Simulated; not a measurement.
# CH₄AlFO₂: trial inputs and their diagnosis

3 inputs were typed for CH₄AlFO₂. Each is run as it stands; the log then has to tell whether the result can be used.

Program: an electronic-structure code, Gaussian basis. Level of theory: the settings change from run to run. These are calculated values, not measurements.

### 1 The molecule

The structure was relaxed beforehand with PBE0-D4 in a triple-zeta def2 set.

9 atoms, charge 0, spin multiplicity 1.

Atoms are counted from 1 here; the program's logs count them from 0.

Bond lengths: O1–Al2 1.918 Å, O1–H6 0.965 Å, Al2–C3 1.949 Å, Al2–F5 1.655 Å, Al2–H7 1.574 Å, C3–O4 1.360 Å, C3–H8 1.091 Å, O4–H9 0.964 Å. Angles: Al2–O1–H6 115.3°, O1–Al2–C3 49.3°, O1–Al2–F5 111.1°, O1–Al2–H7 113.0°, C3–Al2–F5 117.3°, C3–Al2–H7 122.3°, F5–Al2–H7 119.8°, Al2–C3–O4 123.4°, Al2–C3–H8 122.9°, O4–C3–H8 113.5°, C3–O4–H9 110.8°.

### 2 Try 1

in.yaml reads:

```yaml
crystal:
  periodic: [false, false, false]
  atoms:
    - {symbol: O, position_ang: [-0.579986, 0.232641, 0.924989]}
    - {symbol: Al, position_ang: [0.238050, 1.275944, -0.460934]}
    - {symbol: C, position_ang: [-0.190194, -0.624108, -0.384540]}
    - {symbol: O, position_ang: [0.715325, -1.583786, -0.055014]}
    - {symbol: F, position_ang: [-0.865235, 2.274938, -1.185423]}
    - {symbol: H, position_ang: [0.011212, -0.046898, 1.635133]}
    - {symbol: H, position_ang: [1.652141, 1.836638, -0.055314]}
    - {symbol: H, position_ang: [-1.162852, -1.024144, -0.673464]}
    - {symbol: H, position_ang: [0.270237, -2.387625, 0.237365]}
basis:
  gaussian: {orbitals: aug-cc-pVDZ}
magnetization: {spin_polarized: true, initial_magnetization: 1}
hamiltonian: {xc: {name: B97M-V}}
output: {forces: true}
```

Launch:

```bash
$ dft run in.yaml --threads 2 --pin off --events-out ev --progress --plain --max-ram 4352MiB
```

The program printed:

```text
Error: a molecule whose nuclei and cores have a total charge of 48 cannot have a net charge of 0 together with 1 unpaired electrons
```

It took 0.05 s on 2 threads of Arm Neoverse V2, shared host.

**Diagnosis.** The program refused the input. The number of unpaired electrons doesn't fit the electron count. To mend it, make charge and initial_magnetization agree: an even electron count takes an even number of unpaired electrons.

### 3 Try 2

in.yaml reads:

```yaml
crystal:
  periodic: [false, false, false]
  atoms:
    - {symbol: O, position_ang: [-1.028923, 0.468886, 1.721240]}
    - {symbol: Al, position_ang: [0.356078, 2.434035, -0.814583]}
    - {symbol: C, position_ang: [-0.308087, -1.129546, -0.642133]}
    - {symbol: O, position_ang: [1.295072, -3.011296, -0.124614]}
    - {symbol: F, position_ang: [-1.685170, 4.253221, -2.246499]}
    - {symbol: H, position_ang: [-0.014756, -0.018561, 3.181015]}
    - {symbol: H, position_ang: [3.041141, 3.635951, -0.061162]}
    - {symbol: H, position_ang: [-2.151091, -1.948396, -1.267577]}
    - {symbol: H, position_ang: [0.591536, -4.621093, 0.426734]}
basis:
  gaussian: {orbitals: def2-TZVPP, nuclear_model: gaussian}
total_charge: 1
magnetization: {spin_polarized: true, initial_magnetization: 1}
hamiltonian: {xc: {name: HSE06}}
accuracy: high
output: {forces: true}
```

Launched as before.

The program printed:

```text
Functional definition: HSE06
  name "HSE06"
  cite "Heyd, Scuseria & Ernzerhof, J. Chem. Phys. 118, 8207 (2003) doi:10.1063/1.1564060"
  cite "Krukau, Vydrov, Izmaylov & Scuseria, J. Chem. Phys. 125, 224106 (2006) doi:10.1063/1.2404663"
  cite "Heyd & Scuseria, J. Chem. Phys. 120, 7274 (2004) doi:10.1063/1.1668634"
  cite "Ernzerhof & Perdew, J. Chem. Phys. 109, 3313 (1998) doi:10.1063/1.476928"
  cite "Perdew, Burke & Ernzerhof, Phys. Rev. Lett. 77, 3865 (1996) doi:10.1103/PhysRevLett.77.3865"
  parent pbe
  parameter a = 0.25
  parameter omega = 0.11/bohr
  # The whole range is PBE's own exchange, as in plane waves. The composition of these papers is wPBEh.
  exchange = pbe_x - a*pbe_x_sr(omega) + a*exact_x_sr(omega)
  correlation = pbe_c
3411 factors; integrals over basis functions are off by at most 1.1e-7 eV
154 factors; integrals over basis functions are off by at most 2.1e-9 eV
mean field evaluation 1: about -14395.6637 eV, gradient 1.1e2 eV
mean field evaluation 2: about -13611.3041 eV, gradient 2.4e2 eV
mean field evaluation 4: about -13977.2548 eV, gradient 1.8e2 eV
mean field evaluation 8: about -14460.7473 eV, gradient 1.2e1 eV
mean field evaluation 16: about -14466.7700 eV, gradient 2.6e-1 eV
mean field evaluation 32: about -14466.8091 eV, gradient 1.4e0 eV
Error: SIGTERM received: run cancelled behind 46 evaluations of the mean field
```

It took 91 s on 2 threads of Arm Neoverse V2, shared host.

**Diagnosis.** Time ran out. The coordinates are in bohr but typed as ångström. The shortest distance is 1.84 Å (O4–H9), against 0.96 Å in the relaxed molecule. It also asks for charge 1 and multiplicity 2, another species or state than the molecule above. Fix: take the coordinates from the file in ångström, and set charge and spin to those of the species named.

### 4 Try 3

in.yaml reads:

```yaml
crystal:
  periodic: [false, false, false]
  atoms:
    - {symbol: O, position_ang: [-0.579986, 0.232641, 0.924989]}
    - {symbol: Al, position_ang: [0.238050, 1.275944, -0.460934]}
    - {symbol: C, position_ang: [-0.190194, -0.624108, -0.384540]}
    - {symbol: O, position_ang: [0.715325, -1.583786, -0.055014]}
    - {symbol: F, position_ang: [-0.865235, 2.274938, -1.185423]}
    - {symbol: H, position_ang: [0.011212, -0.046898, 1.635133]}
    - {symbol: H, position_ang: [1.652141, 1.836638, -0.055314]}
    - {symbol: H, position_ang: [-1.162852, -1.024144, -0.673464]}
    - {symbol: H, position_ang: [0.270237, -2.387625, 0.237365]}
basis:
  gaussian: {orbitals: aug-cc-pVTZ}
magnetization: {spin_polarized: true, initial_magnetization: 2}
hamiltonian: {xc: {name: B2PLYP}, dispersion: d2}
accuracy: high
output: {forces: true}
```

Launched as before.

The program printed:

```text
Error: YAML parse error: error: line 16 column 47: hamiltonian.dispersion: `d2` is not `none`, `rvv10`, `d3bj`, `d3bjatm`, `d4` or a map `{method: …, s8: …, a1: …, a2_bohr: …}` (numbers without units, a2 in bohr) or `{method: …, functional: …}`
  --> <input>:16:47
   |
14 |   gaussian: {orbitals: aug-cc-pVTZ}
15 | magnetization: {spin_polarized: true, initial_magnetization: 2}
16 | hamiltonian: {xc: {name: B2PLYP}, dispersion: d2}
   |                                               ^ hamiltonian.dispersion: `d2` is not `none`, `rvv10`, `d3bj`, `d3bjatm`, `d4` or a map `{method: …, s8: …, a1: …, a2_bohr: …}` (numbers without units, a2 in bohr) or `{method: …, functional: …}`
17 | accuracy: high
18 | output: {forces: true}
   |
```

Wall time 0.05 s (2 threads of Arm Neoverse V2, shared host).

**Diagnosis.** Refused before any calculation. d2 isn't among the dispersion terms that the program offers. It also asks for charge 0 and multiplicity 3, another species or state than the molecule above. Cure: name d3bj, d3bjatm, d4 or rvv10, or leave the key out, and set charge and spin to those of the species named.

### 5 Summary

```tsv
try	level	ended	cause	time
1	B97M-V/aug-cc-pVDZ	refused	the number of unpaired electrons doesn't fit the electron count	0.05 s
2	HSE06/def2-TZVPP	timeout	the coordinates are in bohr but typed as ångström	91 s
3	B2PLYP/aug-cc-pVTZ	refused	d2 isn't among the dispersion terms that the program offers	0.05 s
```

2 refused, 1 timeout. A refusal costs next to no computing time.
